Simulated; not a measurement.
## BIr: the effect of functional

Crystal: BIr.

```xyz
2
Lattice="3.0821 0.0000 0.0000 -1.5411 2.6692 0.0000 0.0000 0.0000 2.7385" Properties=species:S:1:pos:R:3 pbc="T T T"
Ir    1.5411    0.8897    0.0000
B     0.0000    0.0000    1.3693
```

The cell comes from a database or a generator and needn't be the stable form of this composition.

The cell isn't the ideal one: volume scaled by 1.04.

Alike in all runs:

| Item | Value |
| --- | --- |
| Program | unnamed code |
| Task | single point |
| Potentials or basis | all-electron LAPW, scalar-relativistic |
| Basis error allowed | 0.001 eV/atom |
| k mesh | 10 × 10 × 10 |
| Occupations | fermi-dirac, width 0.05 eV |
| Spin | no spin polarisation |

| functional | cutoff | pressure (GPa) |
| --- | --- | --- |
| LDA | 289 eV (chosen from the basis error) | -21.5 |
| PBEsol | 288 eV (chosen from the basis error) | ? |
| r2SCAN | 288 eV (chosen from the basis error) | -13.6 |

Task: What does the run with functional PBEsol give?

Result: Pressure -16.6 GPa.

Wall times with 2 atoms in the input: LDA single point, 21 s; PBEsol single point, 24 s; r2SCAN single point, 29 s. They ran on one thread of Intel Xeon Platinum 8259CL (Skylake/Cascade Lake). This isn't a like-for-like benchmark. The hosts were shared, and the program was a development build.
